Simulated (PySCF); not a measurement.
# C₃H₁₀O₃Si: a look at the electrons

Aim: take C₃H₁₀O₃Si and analyse its density (charges, bond critical points, surface potential), see where an electron leaves and enters and measure its response to a uniform field.

Computed with PySCF 2.14.0. Level: levels as typed in each script, gas phase, geometry from GFN2-xTB.

**1. Where the work starts**

SMILES `CO[SiH](OC)OC`, 17 atoms, charge 0, spin multiplicity 1.

Bond lengths: C1–O2 1.399 Å, C1–H8 1.092 Å, C1–H9 1.092 Å, C1–H10 1.091 Å, O2–Si3 1.631 Å, Si3–O4 1.616 Å, Si3–O6 1.616 Å, Si3–H11 1.454 Å, O4–C5 1.399 Å, C5–H12 1.092 Å, C5–H13 1.091 Å, C5–H14 1.091 Å, O6–C7 1.402 Å, C7–H15 1.091 Å, C7–H16 1.091 Å, C7–H17 1.093 Å. Angles: O2–C1–H8 111.2°, O2–C1–H9 110.2°, O2–C1–H10 108.0°, H8–C1–H9 108.6°, H8–C1–H10 109.5°, H9–C1–H10 109.3°, C1–O2–Si3 127.5°, O2–Si3–O4 105.1°, O2–Si3–O6 115.6°, O2–Si3–H11 112.3°, O4–Si3–O6 108.8°, O4–Si3–H11 115.3°, O6–Si3–H11 100.1°, Si3–O4–C5 128.0°, O4–C5–H12 110.1°, O4–C5–H13 107.8°, O4–C5–H14 111.0°, H12–C5–H13 109.3° and more.

Coordinates:

```mol
C3H10O3Si
  3D, bonds by distance, orders not assigned

 17 16  0  0  0  0  0  0  0  0999 V2000
    1.2439    2.2642   -0.2300 C   0  0
    0.1611    1.3810   -0.3011 O   0  0
   -0.0541    0.0054    0.5476 Si  0  0
   -1.3817   -0.6715   -0.0779 O   0  0
   -2.6360   -0.0837   -0.2770 C   0  0
    1.1595   -1.0593    0.4703 O   0  0
    1.5238   -1.9534   -0.5461 C   0  0
    2.1891    1.7234   -0.1498 H   0  0
    1.1416    2.9180    0.6393 H   0  0
    1.2454    2.8688   -1.1382 H   0  0
   -0.0940    0.2429    1.9811 H   0  0
   -3.1598    0.0170    0.6764 H   0  0
   -3.2092   -0.7366   -0.9365 H   0  0
   -2.5375    0.9025   -0.7323 H   0  0
    2.2699   -2.6351   -0.1350 H   0  0
    0.6574   -2.5223   -0.8862 H   0  0
    1.9528   -1.4185   -1.3973 H   0  0
  1  2  8  0
  2  3  8  0
  3  4  8  0
  4  5  8  0
  3  6  8  0
  6  7  8  0
  1  8  8  0
  1  9  8  0
  1 10  8  0
  3 11  8  0
  5 12  8  0
  5 13  8  0
  5 14  8  0
  7 15  8  0
  7 16  8  0
  7 17  8  0
M  END
```

**2. Density, bond paths and surface potential (PBE/def2-tzvp)**

input.py reads:

```python
import numpy as np
from pyscf import gto, scf, dft
from pyscf.scf import atom_ks, atom_hf
from scipy.linalg import block_diag

def solve(mol, dm0=None, hcore=None):
    mf = (dft.UKS if mol.spin else dft.RKS)(mol, xc='pbe')
    mf.grids.level = 3
    mf = mf.density_fit(auxbasis='def2-universal-jkfit')
    mf.conv_tol, mf.max_cycle = 1e-8, 80
    if hcore is not None:
        mf.get_hcore = lambda *args: hcore
    mf.kernel(dm0)
    if not mf.converged:
        mf = mf.newton().run(mf.mo_coeff, mf.mo_occ, max_cycle=30)
    assert mf.converged, 'SCF not converged'
    return mf

mol = gto.M(atom='''
C      1.24387     2.26422    -0.22996
O      0.16112     1.38100    -0.30111
Si    -0.05407     0.00539     0.54759
O     -1.38173    -0.67153    -0.07791
C     -2.63597    -0.08369    -0.27699
O      1.15952    -1.05925     0.47033
C      1.52377    -1.95341    -0.54609
H      2.18912     1.72337    -0.14980
H      1.14157     2.91800     0.63929
H      1.24537     2.86880    -1.13818
H     -0.09398     0.24291     1.98114
H     -3.15980     0.01701     0.67642
H     -3.20919    -0.73660    -0.93645
H     -2.53747     0.90250    -0.73228
H      2.26989    -2.63508    -0.13496
H      0.65743    -2.52228    -0.88623
H      1.95276    -1.41854    -1.39733
''', basis='def2-tzvp', charge=0, spin=0, verbose=4)
mf = solve(mol)
mf.analyze()
# spherically averaged free atoms, for the promolecule
atm = atom_ks.get_atm_nrks(mol, xc='pbe')
pro = block_diag(*[(atm[a[0]][2] * atm[a[0]][3]) @ atm[a[0]][2].T for a in mol._atom])
np.savez('result.npz', e=mf.e_tot, c=mf.mo_coeff, occ=mf.mo_occ, eps=mf.mo_energy, pro=pro, dip=mf.dip_moment(verbose=0), s2=mf.spin_square()[0])
```

On the command line:

```bash
$ OMP_NUM_THREADS=1 python input.py
```

What it wrote:

```text
[ENV] PYSCF_TMPDIR <dir>
[ENV] PYSCF_MAX_MEMORY 2200
[INPUT] verbose = 4
[INPUT] num. atoms = 17
[INPUT] num. electrons = 66
[INPUT] charge = 0
[INPUT] spin (= nelec alpha-beta = 2S) = 0
[INPUT] symmetry False subgroup None
[INPUT] Mole.unit = angstrom
[INPUT] Symbol           X                Y                Z      unit          X                Y                Z       unit  Magmom
[INPUT]  1 C      1.243870000000   2.264220000000  -0.229960000000 AA    2.350573634563   4.278755685763  -0.434561419605 Bohr   0.0
[INPUT]  2 O      0.161120000000   1.381000000000  -0.301110000000 AA    0.304472673190   2.609711778024  -0.569015433368 Bohr   0.0
[INPUT]  3 Si    -0.054070000000   0.005390000000   0.547590000000 AA   -0.102177491555   0.010185623811   1.034795128551 Bohr   0.0
[INPUT]  4 O     -1.381730000000  -0.671530000000  -0.077910000000 AA   -2.611091278095  -1.269007784429  -0.147228562365 Bohr   0.0
[INPUT]  5 C     -2.635970000000  -0.083690000000  -0.276990000000 AA   -4.981261372570  -0.158151179365  -0.523435239243 Bohr   0.0
[INPUT]  6 O      1.159520000000  -1.059250000000   0.470330000000 AA    2.191175235956  -2.001692397446   0.888794888167 Bohr   0.0
[INPUT]  7 C      1.523770000000  -1.953410000000  -0.546090000000 AA    2.879507976829  -3.691409908987  -1.031960539364 Bohr   0.0
[INPUT]  8 H      2.189120000000   1.723370000000  -0.149800000000 AA    4.136837253808   3.256697311292  -0.283080973460 Bohr   0.0
[INPUT]  9 H      1.141570000000   2.918000000000   0.639290000000 AA    2.157254652020   5.514220831481   1.208083014173 Bohr   0.0
[INPUT] 10 H      1.245370000000   2.868800000000  -1.138180000000 AA    2.353408223750   5.421246306152  -2.150848480457 Bohr   0.0
[INPUT] 11 H     -0.093980000000   0.242910000000   1.981140000000 AA   -0.177596461187   0.459033372918   3.743812014421 Bohr   0.0
[INPUT] 12 H     -3.159800000000   0.017010000000   0.676420000000 AA   -5.971156608401   0.032144241379   1.278248545178 Bohr   0.0
[INPUT] 13 H     -3.209190000000  -0.736600000000  -0.936450000000 AA   -6.064490181693  -1.391972263355  -1.769634029349 Bohr   0.0
[INPUT] 14 H     -2.537470000000   0.902500000000  -0.732280000000 AA   -4.795123349300   1.705477827420  -1.383808646497 Bohr   0.0
[INPUT] 15 H      2.269890000000  -2.635080000000  -0.134960000000 AA    4.289470432889  -4.979579516319  -0.255037437771 Bohr   0.0
[INPUT] 16 H      0.657430000000  -2.522280000000  -0.886230000000 AA    1.242362646073  -4.766418409468  -1.674731983373 Bohr   0.0
[INPUT] 17 H      1.952760000000  -1.418540000000  -1.397330000000 AA    3.690181587006  -2.680652096741  -2.640571005638 Bohr   0.0

nuclear repulsion = 424.655158783284
number of shells = 119
number of NR pGTOs = 419
number of NR cGTOs = 283
basis = def2-tzvp
ecp = {}

******** <class 'pyscf.df.df_jk.DFRKS'> ********
method = DFRKS
initial guess = minao
damping factor = 0
level_shift factor = 0
DIIS = <class 'pyscf.scf.diis.CDIIS'>
diis_start_cycle = 1
diis_space = 8
diis_damp = 0
SCF conv_tol = 1e-08
SCF conv_tol_grad = None
SCF max_cycles = 80
direct_scf = False
XC library pyscf.dft.libxc version 7.0.0
    S. Lehtola, C. Steigemann, M. J.T. Oliveira, and M. A.L. Marques.,  SoftwareX 7, 1–5 (2018)
XC functionals = pbe
    J. P. Perdew, K. Burke, and M. Ernzerhof.,  Phys. Rev. Lett. 77, 3865 (1996)
    J. P. Perdew, K. Burke, and M. Ernzerhof.,  Phys. Rev. Lett. 78, 1396 (1997)
    J. P. Perdew, K. Burke, and M. Ernzerhof.,  Phys. Rev. Lett. 77, 3865 (1996)
    J. P. Perdew, K. Burke, and M. Ernzerhof.,  Phys. Rev. Lett. 78, 1396 (1997)
radial grids:
    Treutler-Ahlrichs [JCP 102, 346 (1995); DOI:10.1063/1.469408] (M4) radial grids

becke partition: Becke, JCP 88, 2547 (1988); DOI:10.1063/1.454033
pruning grids: <function nwchem_prune at 0x73f219d8b600>
grids dens level: 3
symmetrized grids: False
atomic radii adjust function: <function treutler_atomic_radii_adjust at 0x73f219d8bba0>
small_rho_cutoff = 0
Set gradient conv threshold to 0.0001
Initial guess from minao.
tot grids = 201864
init E= -635.766433385026
  HOMO = -0.357850563263209  LUMO = -0.0388685772871094  gap/eV = 8.67994
cycle= 1 E= -634.909557738795  delta_E= 0.857  |g|= 1.27  |ddm|= 3.01
  HOMO = -0.0581620884821335  LUMO = 0.0444874759927866  gap/eV = 2.79324
cycle= 2 E= -633.843657210784  delta_E= 1.07  |g|= 2.65  |ddm|= 3.78
  HOMO = -0.249195623526257  LUMO = 0.0158181613145202  gap/eV = 7.21139
cycle= 3 E= -635.187919701012  delta_E= -1.34  |g|= 0.188  |ddm|= 3.23
  HOMO = -0.244897940923998  LUMO = 0.0146109470140155  gap/eV = 7.06160
cycle= 4 E= -635.193755937768  delta_E= -0.00584  |g|= 0.0966  |ddm|= 0.17
  HOMO = -0.240844229909902  LUMO = 0.0171291415871051  gap/eV = 7.01981
cycle= 5 E= -635.195679544132  delta_E= -0.00192  |g|= 0.0309  |ddm|= 0.067
  HOMO = -0.242200962870186  LUMO = 0.0167670433007956  gap/eV = 7.04688
cycle= 6 E= -635.195856706092  delta_E= -0.000177  |g|= 0.0108  |ddm|= 0.0217
  HOMO = -0.24195010303329  LUMO = 0.0166855125241102  gap/eV = 7.03783
cycle= 7 E= -635.195876470646  delta_E= -1.98e-05  |g|= 0.00247  |ddm|= 0.00746
  HOMO = -0.24215116683582  LUMO = 0.0166947760615283  gap/eV = 7.04356
cycle= 8 E= -635.195877601504  delta_E= -1.13e-06  |g|= 0.000549  |ddm|= 0.00218
  HOMO = -0.242134732800523  LUMO = 0.0166936939044013  gap/eV = 7.04308
cycle= 9 E= -635.195877666229  delta_E= -6.47e-08  |g|= 0.000164  |ddm|= 0.000592
  HOMO = -0.24213407566554  LUMO = 0.0166904089476385  gap/eV = 7.04297
cycle= 10 E= -635.195877669534  delta_E= -3.31e-09  |g|= 0.000101  |ddm|= 0.000159
  HOMO = -0.242140502270099  LUMO = 0.0166882653023125  gap/eV = 7.04309
cycle= 11 E= -635.195877671194  delta_E= -1.66e-09  |g|= 2.7e-05  |ddm|= 7.87e-05
  HOMO = -0.242136059293828  LUMO = 0.0166906186505558  gap/eV = 7.04303
Extra cycle  E= -635.195877670933  delta_E= 2.61e-10  |g|= 4.68e-05  |ddm|= 5.79e-05
converged SCF energy = -635.195877670933
**** SCF Summaries ****
Total Energy =                        -635.195877670932532
Nuclear Repulsion Energy =             424.655158783284435
One-electron Energy =                -1717.979884572999026
Two-electron Energy =                  658.128848118782116
Two-electron Coulomb Energy =          724.503254579108216
DFT Exchange-Correlation Energy =      -66.374406460326085
HOMO-LUMO gap [eV] =                     7.043032645818856
**** MO energy ****
MO #1   energy= -65.4192117039711  occ= 2
MO #2   energy= -18.7468646108505  occ= 2
MO #3   energy= -18.7458752784014  occ= 2
MO #4   energy= -18.7451203627006  occ= 2
MO #5   energy= -9.92585076405414  occ= 2
MO #6   energy= -9.9235117217075   occ= 2
MO #7   energy= -9.92239528215574  occ= 2
MO #8   energy= -5.06128219927857  occ= 2
MO #9   energy= -3.47245237913231  occ= 2
MO #10  energy= -3.47209094274583  occ= 2
MO #11  energy= -3.47015350094225  occ= 2
MO #12  energy= -0.946721919253188 occ= 2
MO #13  energy= -0.922123460790152 occ= 2
MO #14  energy= -0.921220414267151 occ= 2
MO #15  energy= -0.637689177087422 occ= 2
MO #16  energy= -0.616901037524    occ= 2
MO #17  energy= -0.614224097468189 occ= 2
MO #18  energy= -0.489318375579131 occ= 2
MO #19  energy= -0.44321125960668  occ= 2
MO #20  energy= -0.439452949809388 occ= 2
MO #21  energy= -0.416459106252158 occ= 2
MO #22  energy= -0.405162574699086 occ= 2
MO #23  energy= -0.40451696293801  occ= 2
MO #24  energy= -0.395607187746338 occ= 2
MO #25  energy= -0.392095699642008 occ= 2
MO #26  energy= -0.386669287870979 occ= 2
MO #27  energy= -0.333466539908933 occ= 2
MO #28  energy= -0.283793379573208 occ= 2
MO #29  energy= -0.26938626288402  occ= 2
MO #30  energy= -0.263236768594613 occ= 2
MO #31  energy= -0.247808641773395 occ= 2
MO #32  energy= -0.24423514933092  occ= 2
MO #33  energy= -0.242136059293828 occ= 2
MO #34  energy= 0.0166906186505558 occ= 0
MO #35  energy= 0.0187671198988737 occ= 0
MO #36  energy= 0.0316207559482275 occ= 0
MO #37  energy= 0.0517303109778025 occ= 0
MO #38  energy= 0.0559255163685853 occ= 0
MO #39  energy= 0.0640147835491631 occ= 0
MO #40  energy= 0.0846709226330521 occ= 0
MO #41  energy= 0.08787459083253   occ= 0
MO #42  energy= 0.0903535111940667 occ= 0
MO #43  energy= 0.105315941440568  occ= 0
MO #44  energy= 0.108675014591844  occ= 0
MO #45  energy= 0.109535745672373  occ= 0
MO #46  energy= 0.111470409246607  occ= 0
MO #47  energy= 0.116910167371788  occ= 0
MO #48  energy= 0.135894019107374  occ= 0
...
damping factor = 0
level_shift factor = 0
diis_start_cycle = 1
diis_space = 12
SCF conv_tol = 1e-09
SCF conv_tol_grad = None
SCF max_cycles = 50
direct_scf = True
direct_scf_tol = 1e-13
XC library pyscf.dft.libxc version 7.0.0
    S. Lehtola, C. Steigemann, M. J.T. Oliveira, and M. A.L. Marques.,  SoftwareX 7, 1–5 (2018)
XC functionals = pbe
    J. P. Perdew, K. Burke, and M. Ernzerhof.,  Phys. Rev. Lett. 77, 3865 (1996)
    J. P. Perdew, K. Burke, and M. Ernzerhof.,  Phys. Rev. Lett. 78, 1396 (1997)
    J. P. Perdew, K. Burke, and M. Ernzerhof.,  Phys. Rev. Lett. 77, 3865 (1996)
    J. P. Perdew, K. Burke, and M. Ernzerhof.,  Phys. Rev. Lett. 78, 1396 (1997)
radial grids:
    Treutler-Ahlrichs [JCP 102, 346 (1995); DOI:10.1063/1.469408] (M4) radial grids

becke partition: Becke, JCP 88, 2547 (1988); DOI:10.1063/1.454033
pruning grids: <function nwchem_prune at 0x73f219d8b600>
grids dens level: 3
symmetrized grids: False
atomic radii adjust function: <function treutler_atomic_radii_adjust at 0x73f219d8bba0>
User specified grid scheme (100, 434)
small_rho_cutoff = 0
Set gradient conv threshold to 3.16228e-05
tot grids = 24752
init E= 386.962909969857
cycle= 1 E= 386.936738466293  delta_E= -0.0262  |g|=    0  |ddm|= 0.673
cycle= 2 E= 386.92842753287  delta_E= -0.00831  |g|=    0  |ddm|= 0.448
cycle= 3 E= 386.910223745398  delta_E= -0.0182  |g|=    0  |ddm|= 0.228
cycle= 4 E= 386.910135613181  delta_E= -8.81e-05  |g|=    0  |ddm|= 0.0427
cycle= 5 E= 386.909980147436  delta_E= -0.000155  |g|=    0  |ddm|= 0.0212
cycle= 6 E= 386.909979242535  delta_E= -9.05e-07  |g|=    0  |ddm|= 0.00426
cycle= 7 E= 386.909977676957  delta_E= -1.57e-06  |g|=    0  |ddm|= 0.00213
cycle= 8 E= 386.90997766773  delta_E= -9.23e-09  |g|=    0  |ddm|= 0.00043
cycle= 9 E= 386.909977651801  delta_E= -1.59e-08  |g|=    0  |ddm|= 0.000215
cycle= 10 E= 386.909977651707  delta_E= -9.4e-11  |g|=    0  |ddm|= 4.34e-05
Extra cycle  E= 386.909977651647  delta_E= -6e-11  |g|=    0  |ddm|= 3.46e-05
Atomic HF for atom  C  converged. SCF energy = 386.909977651647

******** <class 'pyscf.scf.atom_ks.AtomSphAverageRKS'> ********
method = AtomSphAverageRKS
initial guess = vsap
damping factor = 0
level_shift factor = 0
diis_start_cycle = 1
diis_space = 12
SCF conv_tol = 1e-09
SCF conv_tol_grad = None
SCF max_cycles = 50
direct_scf = True
direct_scf_tol = 1e-13
XC library pyscf.dft.libxc version 7.0.0
    S. Lehtola, C. Steigemann, M. J.T. Oliveira, and M. A.L. Marques.,  SoftwareX 7, 1–5 (2018)
XC functionals = pbe
    J. P. Perdew, K. Burke, and M. Ernzerhof.,  Phys. Rev. Lett. 77, 3865 (1996)
    J. P. Perdew, K. Burke, and M. Ernzerhof.,  Phys. Rev. Lett. 78, 1396 (1997)
    J. P. Perdew, K. Burke, and M. Ernzerhof.,  Phys. Rev. Lett. 77, 3865 (1996)
    J. P. Perdew, K. Burke, and M. Ernzerhof.,  Phys. Rev. Lett. 78, 1396 (1997)
radial grids:
    Treutler-Ahlrichs [JCP 102, 346 (1995); DOI:10.1063/1.469408] (M4) radial grids

becke partition: Becke, JCP 88, 2547 (1988); DOI:10.1063/1.454033
pruning grids: <function nwchem_prune at 0x73f219d8b600>
grids dens level: 3
symmetrized grids: False
atomic radii adjust function: <function treutler_atomic_radii_adjust at 0x73f219d8bba0>
User specified grid scheme (100, 434)
small_rho_cutoff = 0
Set gradient conv threshold to 3.16228e-05
tot grids = 24752
init E= 349.718535590346
cycle= 1 E= 349.716687732776  delta_E= -0.00185  |g|=    0  |ddm|= 0.11
cycle= 2 E= 349.717173803825  delta_E= 0.000486  |g|=    0  |ddm|= 0.096
cycle= 3 E= 349.715132794621  delta_E= -0.00204  |g|=    0  |ddm|= 0.0483
cycle= 4 E= 349.715134885208  delta_E= 2.09e-06  |g|=    0  |ddm|= 0.00651
cycle= 5 E= 349.715125426439  delta_E= -9.46e-06  |g|=    0  |ddm|= 0.00328
cycle= 6 E= 349.715125435662  delta_E= 9.22e-09  |g|=    0  |ddm|= 0.000431
cycle= 7 E= 349.715125394387  delta_E= -4.13e-08  |g|=    0  |ddm|= 0.000246
cycle= 8 E= 349.715125394474  delta_E= 8.75e-11  |g|=    0  |ddm|= 3.44e-05
Extra cycle  E= 349.715125394553  delta_E= 7.9e-11  |g|=    0  |ddm|= 4.01e-05
Atomic HF for atom  O  converged. SCF energy = 349.715125394553

******** <class 'pyscf.scf.atom_ks.AtomSphAverageRKS'> ********
method = AtomSphAverageRKS
initial guess = vsap
damping factor = 0
level_shift factor = 0
diis_start_cycle = 1
diis_space = 12
SCF conv_tol = 1e-09
SCF conv_tol_grad = None
SCF max_cycles = 50
direct_scf = True
direct_scf_tol = 1e-13
XC library pyscf.dft.libxc version 7.0.0
    S. Lehtola, C. Steigemann, M. J.T. Oliveira, and M. A.L. Marques.,  SoftwareX 7, 1–5 (2018)
XC functionals = pbe
    J. P. Perdew, K. Burke, and M. Ernzerhof.,  Phys. Rev. Lett. 77, 3865 (1996)
    J. P. Perdew, K. Burke, and M. Ernzerhof.,  Phys. Rev. Lett. 78, 1396 (1997)
    J. P. Perdew, K. Burke, and M. Ernzerhof.,  Phys. Rev. Lett. 77, 3865 (1996)
    J. P. Perdew, K. Burke, and M. Ernzerhof.,  Phys. Rev. Lett. 78, 1396 (1997)
radial grids:
    Treutler-Ahlrichs [JCP 102, 346 (1995); DOI:10.1063/1.469408] (M4) radial grids

becke partition: Becke, JCP 88, 2547 (1988); DOI:10.1063/1.454033
pruning grids: <function nwchem_prune at 0x73f219d8b600>
grids dens level: 3
symmetrized grids: False
atomic radii adjust function: <function treutler_atomic_radii_adjust at 0x73f219d8bba0>
User specified grid scheme (100, 434)
small_rho_cutoff = 0
Set gradient conv threshold to 3.16228e-05
tot grids = 24008
init E= 135.470214986605
cycle= 1 E= 135.464935023919  delta_E= -0.00528  |g|=    0  |ddm|= 0.247
cycle= 2 E= 135.46425206332  delta_E= -0.000683  |g|=    0  |ddm|= 0.164
cycle= 3 E= 135.463768678229  delta_E= -0.000483  |g|=    0  |ddm|= 0.0803
cycle= 4 E= 135.463748270629  delta_E= -2.04e-05  |g|=    0  |ddm|= 0.0276
cycle= 5 E= 135.463733858845  delta_E= -1.44e-05  |g|=    0  |ddm|= 0.0138
cycle= 6 E= 135.46373325629  delta_E= -6.03e-07  |g|=    0  |ddm|= 0.00473
cycle= 7 E= 135.463732831351  delta_E= -4.25e-07  |g|=    0  |ddm|= 0.00236
cycle= 8 E= 135.463732813563  delta_E= -1.78e-08  |g|=    0  |ddm|= 0.000811
cycle= 9 E= 135.463732801021  delta_E= -1.25e-08  |g|=    0  |ddm|= 0.000406
cycle= 10 E= 135.463732800496  delta_E= -5.25e-10  |g|=    0  |ddm|= 0.000139
Extra cycle  E= 135.463732800269  delta_E= -2.27e-10  |g|=    0  |ddm|= 9.15e-05
Atomic HF for atom  Si  converged. SCF energy = 135.463732800269

******** <class 'pyscf.scf.atom_ks.AtomSphAverageRKS'> ********
method = AtomSphAverageRKS
initial guess = vsap
damping factor = 0
level_shift factor = 0
diis_start_cycle = 1
diis_space = 12
SCF conv_tol = 1e-09
SCF conv_tol_grad = None
SCF max_cycles = 50
direct_scf = True
direct_scf_tol = 1e-13
XC library pyscf.dft.libxc version 7.0.0
    S. Lehtola, C. Steigemann, M. J.T. Oliveira, and M. A.L. Marques.,  SoftwareX 7, 1–5 (2018)
XC functionals = pbe
    J. P. Perdew, K. Burke, and M. Ernzerhof.,  Phys. Rev. Lett. 77, 3865 (1996)
    J. P. Perdew, K. Burke, and M. Ernzerhof.,  Phys. Rev. Lett. 78, 1396 (1997)
    J. P. Perdew, K. Burke, and M. Ernzerhof.,  Phys. Rev. Lett. 77, 3865 (1996)
    J. P. Perdew, K. Burke, and M. Ernzerhof.,  Phys. Rev. Lett. 78, 1396 (1997)
radial grids:
    Treutler-Ahlrichs [JCP 102, 346 (1995); DOI:10.1063/1.469408] (M4) radial grids

becke partition: Becke, JCP 88, 2547 (1988); DOI:10.1063/1.454033
pruning grids: <function nwchem_prune at 0x73f219d8b600>
grids dens level: 3
symmetrized grids: False
atomic radii adjust function: <function treutler_atomic_radii_adjust at 0x73f219d8bba0>
User specified grid scheme (100, 434)
small_rho_cutoff = 0
Set gradient conv threshold to 3.16228e-05
tot grids = 26240
init E= 424.21119238341
cycle= 1 E= 424.197191227345  delta_E= -0.014  |g|=    0  |ddm|= 0.335
cycle= 2 E= 424.196814845863  delta_E= -0.000376  |g|=    0  |ddm|= 0.0516
cycle= 3 E= 424.196800897432  delta_E= -1.39e-05  |g|=    0  |ddm|= 0.0102
cycle= 4 E= 424.196800399688  delta_E= -4.98e-07  |g|=    0  |ddm|= 0.00191
cycle= 5 E= 424.19680038179  delta_E= -1.79e-08  |g|=    0  |ddm|= 0.000363
cycle= 6 E= 424.196800381147  delta_E= -6.43e-10  |g|=    0  |ddm|= 6.87e-05
Extra cycle  E= 424.196800381124  delta_E= -2.31e-11  |g|=    0  |ddm|= 1.3e-05
Atomic HF for atom  H  converged. SCF energy = 424.196800381124
```

Run time: 43 s. Hardware: 1 thread of Intel Xeon 6975P-C (Granite Rapids), shared host; peak memory 0.91 GiB.

The free atoms at the end serve only for the promolecule density; their printed energies are not used.

(Continued in part 2 of 3.)
